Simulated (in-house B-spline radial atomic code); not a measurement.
# Pa⁹⁺: binding energies from hole states, part 2 of 2

Aim: binding energies of the shells of Pa⁹⁺, from runs with electrons taken out, set against the orbital energies of the parent.

Calculated with an in-house B-spline radial atomic code; Dirac-Coulomb Hartree-Fock. Aim: binding energies of the shells of Pa⁹⁺, from runs with electrons taken out, set against the orbital energies of the parent.

## Step 6: The 4d3/2 hole

Input settings:

```ini
Z = 91
electrons = 81.0
configuration = 1s2 2s2 2p6 3s2 3p6 3d10 4s2 4p6 4d-3 4d+6 4f14 5s2 5p6 5d10 6s2 6p2
hamiltonian = dirac
method = hf
spin_polarised = False
nucleus = fermi
rms_radius = 5.699522479557397
mass_number = 231
atomic_mass = 231.0358825
speed_of_light = 137.035999084
```

From the record:

```text
{
  "status": "converged",
  "scf [iteration, energy, orbital gradient]": [
    [1, -27200.4976466, 1.62],
    [2, -27220.5824554, 0.531],
    [3, -27223.5746667, 0.155],
    [4, -27223.796361, 0.0531],
    [5, -27223.8215935, 0.0141],
    [6, -27223.8240006, 0.00462],
    [7, -27223.8241853, 0.000329],
    [8, -27223.824186, 2.21e-05],
    [9, -27223.824186, 7.61e-07]
  ],
  "energy [hartree]": {"total": -27223.824186, "kinetic": 33096.3394848, "nuclear": -69559.4144554, "coulomb": 9686.73848185, "exact_exchange": -447.487697271},
  "breit [hartree]": {"gaunt": 40.31688, "retardation": -4.254535, "frequency_dependence": -0.9518833},
  "qed [hartree]": {"self_energy": 32.33049, "uehling": -7.930557, "wichmann_kroll": 0.416838},
  "recoil [hartree]": 0.0370764,
  "total_with_corrections [hartree]": -27163.859873,
  "orbitals [hartree, bohr; first row names the columns]": [
    ["name", "occ", "eps", "<r>"],
    ["1s1/2", 2.0, -4174.4941, 0.013879],
    ["2s1/2", 2.0, -788.68041, 0.057473],
    ["2p1/2", 2.0, -759.42474, 0.046668],
    ["2p3/2", 4.0, -626.07412, 0.056718],
    ["3s1/2", 2.0, -206.1876, 0.1494],
    ["3p1/2", 2.0, -192.94153, 0.14059],
    ["3p3/2", 4.0, -161.96639, 0.1586],
    ["3d3/2", 4.0, -140.99933, 0.13723],
    ["3d5/2", 6.0, -134.79356, 0.14241],
    ["4s1/2", 2.0, -58.302553, 0.32455],
    ["4p1/2", 2.0, -52.158577, 0.32326],
    ["4p3/2", 4.0, -44.148501, 0.3576],
    ["4d3/2", 3.0, -34.56118, 0.35666],
    ["4d5/2", 6.0, -33.06152, 0.36504],
    ["4f5/2", 6.0, -20.315882, 0.35482],
    ["4f7/2", 8.0, -20.051954, 0.35985],
    ["5s1/2", 2.0, -17.586257, 0.67636],
    ["5p1/2", 2.0, -15.134123, 0.70373],
    ["5p3/2", 4.0, -13.166459, 0.77293],
    ["5d3/2", 4.0, -9.3906676, 0.84968],
    ["5d5/2", 6.0, -9.0988467, 0.87444],
    ["6s1/2", 2.0, -6.5684683, 1.3597],
    ["6p1/2", 0.66667, -5.7846845, 1.4507],
    ["6p3/2", 1.3333, -5.2952944, 1.573]
  ],
  "sum_r [bohr^k]": {"-1": 764.5209, "1": 34.35582, "2": 27.53113},
  "energy_minus_base [hartree]": 32.5142478,
  "energy_minus_base_with_corrections [hartree]": 32.4735193
}
```

It took 1.4 s on 1 thread, shared host.

## Step 7: The 4d5/2 hole

Settings: those of step 6 with these lines changed.

```diff
@@ -2,3 +2,3 @@
 electrons = 81.0
-configuration = 1s2 2s2 2p6 3s2 3p6 3d10 4s2 4p6 4d-3 4d+6 4f14 5s2 5p6 5d10 6s2 6p2
+configuration = 1s2 2s2 2p6 3s2 3p6 3d10 4s2 4p6 4d-4 4d+5 4f14 5s2 5p6 5d10 6s2 6p2
 hamiltonian = dirac
```

From the record:

```text
{
  "status": "converged",
  "scf [iteration, energy, orbital gradient]": [
    [1, -27202.0515117, 1.62],
    [2, -27222.1071111, 0.524],
    [3, -27225.0706547, 0.155],
    [4, -27225.2904026, 0.0529],
    [5, -27225.3155609, 0.0137],
    [6, -27225.3179306, 0.00493],
    [7, -27225.3181177, 0.00033],
    [8, -27225.3181184, 2.23e-05],
    [9, -27225.3181184, 7.35e-07]
  ],
  "energy [hartree]": {"total": -27225.3181184, "kinetic": 33100.9178963, "nuclear": -69567.6366425, "coulomb": 9689.01669032, "exact_exchange": -447.616062539},
  "breit [hartree]": {"gaunt": 40.34075, "retardation": -4.254773, "frequency_dependence": -0.9507266},
  "qed [hartree]": {"self_energy": 32.32665, "uehling": -7.930465, "wichmann_kroll": 0.4168335},
  "recoil [hartree]": 0.03707161,
  "total_with_corrections [hartree]": -27165.3327796,
  "orbitals [hartree, bohr; first row names the columns]": [
    ["name", "occ", "eps", "<r>"],
    ["1s1/2", 2.0, -4174.4022, 0.013879],
    ["2s1/2", 2.0, -788.60848, 0.057474],
    ["2p1/2", 2.0, -759.39861, 0.046671],
    ["2p3/2", 4.0, -625.96938, 0.056718],
    ["3s1/2", 2.0, -206.14297, 0.14941],
    ["3p1/2", 2.0, -192.91361, 0.1406],
    ["3p3/2", 4.0, -161.91346, 0.1586],
    ["3d3/2", 4.0, -141.02596, 0.13707],
    ["3d5/2", 6.0, -134.70226, 0.14257],
    ["4s1/2", 2.0, -58.281377, 0.32459],
    ["4p1/2", 2.0, -52.343793, 0.3233],
    ["4p3/2", 4.0, -44.032921, 0.35774],
    ["4d3/2", 4.0, -34.572625, 0.35466],
    ["4d5/2", 5.0, -33.02359, 0.36732],
    ["4f5/2", 6.0, -20.418193, 0.3549],
    ["4f7/2", 8.0, -19.943118, 0.36008],
    ["5s1/2", 2.0, -17.582501, 0.67649],
    ["5p1/2", 2.0, -15.147004, 0.70341],
    ["5p3/2", 4.0, -13.157998, 0.77329],
    ["5d3/2", 4.0, -9.4089952, 0.85042],
    ["5d5/2", 6.0, -9.0856108, 0.87345],
    ["6s1/2", 2.0, -6.5678983, 1.3599],
    ["6p1/2", 0.66667, -5.7865136, 1.4504],
    ["6p3/2", 1.3333, -5.2937328, 1.5734]
  ],
  "sum_r [bohr^k]": {"-1": 764.6112, "1": 34.35297, "2": 27.53401},
  "energy_minus_base [hartree]": 31.0203154,
  "energy_minus_base_with_corrections [hartree]": 31.0006127
}
```

It took 1.4 s on 1 thread, shared host.

## Step 8: The 4f5/2 hole

Settings: those of step 7 with these lines changed.

```diff
@@ -2,3 +2,3 @@
 electrons = 81.0
-configuration = 1s2 2s2 2p6 3s2 3p6 3d10 4s2 4p6 4d-4 4d+5 4f14 5s2 5p6 5d10 6s2 6p2
+configuration = 1s2 2s2 2p6 3s2 3p6 3d10 4s2 4p6 4d10 4f-5 4f+8 5s2 5p6 5d10 6s2 6p2
 hamiltonian = dirac
```

From the record:

```text
{
  "status": "converged",
  "scf [iteration, energy, orbital gradient]": [
    [1, -27214.6234111, 1.62],
    [2, -27234.7929567, 0.484],
    [3, -27237.7419075, 0.156],
    [4, -27237.9645936, 0.0532],
    [5, -27237.9900358, 0.0138],
    [6, -27237.9924744, 0.00447],
    [7, -27237.9926615, 0.000326],
    [8, -27237.9926622, 2e-05],
    [9, -27237.9926622, 7.62e-07]
  ],
  "energy [hartree]": {"total": -27237.9926622, "kinetic": 33113.606383, "nuclear": -69593.4415572, "coulomb": 9690.43821407, "exact_exchange": -448.595702045},
  "breit [hartree]": {"gaunt": 40.37496, "retardation": -4.26261, "frequency_dependence": -0.9515111},
  "qed [hartree]": {"self_energy": 32.32931, "uehling": -7.930151, "wichmann_kroll": 0.4168172},
  "recoil [hartree]": 0.03707297,
  "total_with_corrections [hartree]": -27177.9787796,
  "orbitals [hartree, bohr; first row names the columns]": [
    ["name", "occ", "eps", "<r>"],
    ["1s1/2", 2.0, -4174.113, 0.013879],
    ["2s1/2", 2.0, -788.40606, 0.05748],
    ["2p1/2", 2.0, -759.14951, 0.046676],
    ["2p3/2", 4.0, -625.78375, 0.056728],
    ["3s1/2", 2.0, -206.16871, 0.14944],
    ["3p1/2", 2.0, -192.8922, 0.14062],
    ["3p3/2", 4.0, -161.95851, 0.15865],
    ["3d3/2", 4.0, -140.9536, 0.13707],
    ["3d5/2", 6.0, -134.75873, 0.14248],
    ["4s1/2", 2.0, -58.358525, 0.32451],
    ["4p1/2", 2.0, -52.318021, 0.32323],
    ["4p3/2", 4.0, -44.176088, 0.35753],
    ["4d3/2", 4.0, -34.471146, 0.35468],
    ["4d5/2", 6.0, -33.06307, 0.36498],
    ["4f5/2", 5.0, -20.423219, 0.35456],
    ["4f7/2", 8.0, -20.073811, 0.35952],
    ["5s1/2", 2.0, -17.585315, 0.67635],
    ["5p1/2", 2.0, -15.137503, 0.70358],
    ["5p3/2", 4.0, -13.164283, 0.77301],
    ["5d3/2", 4.0, -9.3988897, 0.85097],
    ["5d5/2", 6.0, -9.0961645, 0.87463],
    ["6s1/2", 2.0, -6.5682467, 1.3598],
    ["6p1/2", 0.66667, -5.7851505, 1.4506],
    ["6p3/2", 1.3333, -5.2949015, 1.5731]
  ],
  "sum_r [bohr^k]": {"-1": 764.8948, "1": 34.35168, "2": 27.52341},
  "energy_minus_base [hartree]": 18.3457716,
  "energy_minus_base_with_corrections [hartree]": 18.3546127
}
```

Wall time 1.4 s (1 thread, shared host).

## Step 9: The 4f7/2 hole

Settings: those of step 8 with these lines changed.

```diff
@@ -2,3 +2,3 @@
 electrons = 81.0
-configuration = 1s2 2s2 2p6 3s2 3p6 3d10 4s2 4p6 4d10 4f-5 4f+8 5s2 5p6 5d10 6s2 6p2
+configuration = 1s2 2s2 2p6 3s2 3p6 3d10 4s2 4p6 4d10 4f-6 4f+7 5s2 5p6 5d10 6s2 6p2
 hamiltonian = dirac
```

From the record:

```text
{
  "status": "converged",
  "scf [iteration, energy, orbital gradient]": [
    [1, -27215.0330279, 1.62],
    [2, -27235.1872907, 0.483],
    [3, -27238.1180748, 0.155],
    [4, -27238.3398594, 0.0531],
    [5, -27238.3652892, 0.0138],
    [6, -27238.3677125, 0.00444],
    [7, -27238.3678991, 0.000326],
    [8, -27238.3678997, 2.01e-05],
    [9, -27238.3678998, 7.58e-07]
  ],
  "energy [hartree]": {"total": -27238.3678998, "kinetic": 33114.6754016, "nuclear": -69595.8979941, "coulomb": 9691.48806993, "exact_exchange": -448.633377144},
  "breit [hartree]": {"gaunt": 40.38565, "retardation": -4.262583, "frequency_dependence": -0.9513262},
  "qed [hartree]": {"self_energy": 32.32784, "uehling": -7.93012, "wichmann_kroll": 0.4168156},
  "recoil [hartree]": 0.03707138,
  "total_with_corrections [hartree]": -27178.3445515,
  "orbitals [hartree, bohr; first row names the columns]": [
    ["name", "occ", "eps", "<r>"],
    ["1s1/2", 2.0, -4174.0852, 0.013879],
    ["2s1/2", 2.0, -788.37667, 0.05748],
    ["2p1/2", 2.0, -759.12176, 0.046676],
    ["2p3/2", 4.0, -625.75315, 0.056728],
    ["3s1/2", 2.0, -206.1438, 0.14944],
    ["3p1/2", 2.0, -192.90636, 0.14065],
    ["3p3/2", 4.0, -161.90989, 0.15864],
    ["3d3/2", 4.0, -141.00253, 0.13714],
    ["3d5/2", 6.0, -134.68061, 0.14244],
    ["4s1/2", 2.0, -58.348689, 0.32454],
    ["4p1/2", 2.0, -52.379038, 0.32323],
    ["4p3/2", 4.0, -44.136622, 0.35759],
    ["4d3/2", 4.0, -34.591964, 0.35454],
    ["4d5/2", 6.0, -32.971851, 0.36517],
    ["4f5/2", 6.0, -20.457918, 0.35449],
    ["4f7/2", 7.0, -20.03356, 0.35973],
    ["5s1/2", 2.0, -17.583746, 0.6764],
    ["5p1/2", 2.0, -15.145325, 0.7034],
    ["5p3/2", 4.0, -13.159844, 0.77319],
    ["5d3/2", 4.0, -9.4072366, 0.8505],
    ["5d5/2", 6.0, -9.0895814, 0.87509],
    ["6s1/2", 2.0, -6.5680007, 1.3598],
    ["6p1/2", 0.66667, -5.7862392, 1.4504],
    ["6p3/2", 1.3333, -5.2941059, 1.5733]
  ],
  "sum_r [bohr^k]": {"-1": 764.9218, "1": 34.35033, "2": 27.52467},
  "energy_minus_base [hartree]": 17.970534,
  "energy_minus_base_with_corrections [hartree]": 17.9888408
}
```

Wall time 1.4 s (1 thread, shared host).

## Step 10: Binding energies

The summary covers parts 1 to 2.

| hole | ΔSCF (eV) | with Breit, QED, recoil (eV) | −ε of the parent (eV) | −ε less ΔSCF (eV) |
| --- | --- | --- | --- | --- |
| 3d5/2 | 3581.64 | 3576.50 | 3613.14 | 31.50 |
| 4s | 1528.99 | 1523.99 | 1540.90 | 11.91 |
| 4p1/2 | 1365.80 | 1361.26 | 1377.87 | 12.07 |
| 4p3/2 | 1146.10 | 1143.95 | 1156.53 | 10.43 |
| 4d3/2 | 884.76 | 883.65 | 895.42 | 10.66 |
| 4d5/2 | 844.11 | 843.57 | 854.28 | 10.17 |
| 4f5/2 | 499.21 | 499.45 | 510.12 | 10.91 |
| 4f7/2 | 489.00 | 489.50 | 499.65 | 10.65 |

What this shows: Every ΔSCF value lies below −ε, since the other electrons relax into the hole: by 31.5 eV for 3d5/2 and 10.65 eV for 4f7/2. The spin-orbit splitting of the 4f hole is 9.95 eV with those corrections. Two partly filled shells share a symmetry and can mix in the average, which may lower the energy, in these hole states: 4p1/2; 4p3/2. Values are for the free ion, measured from the vacuum level.
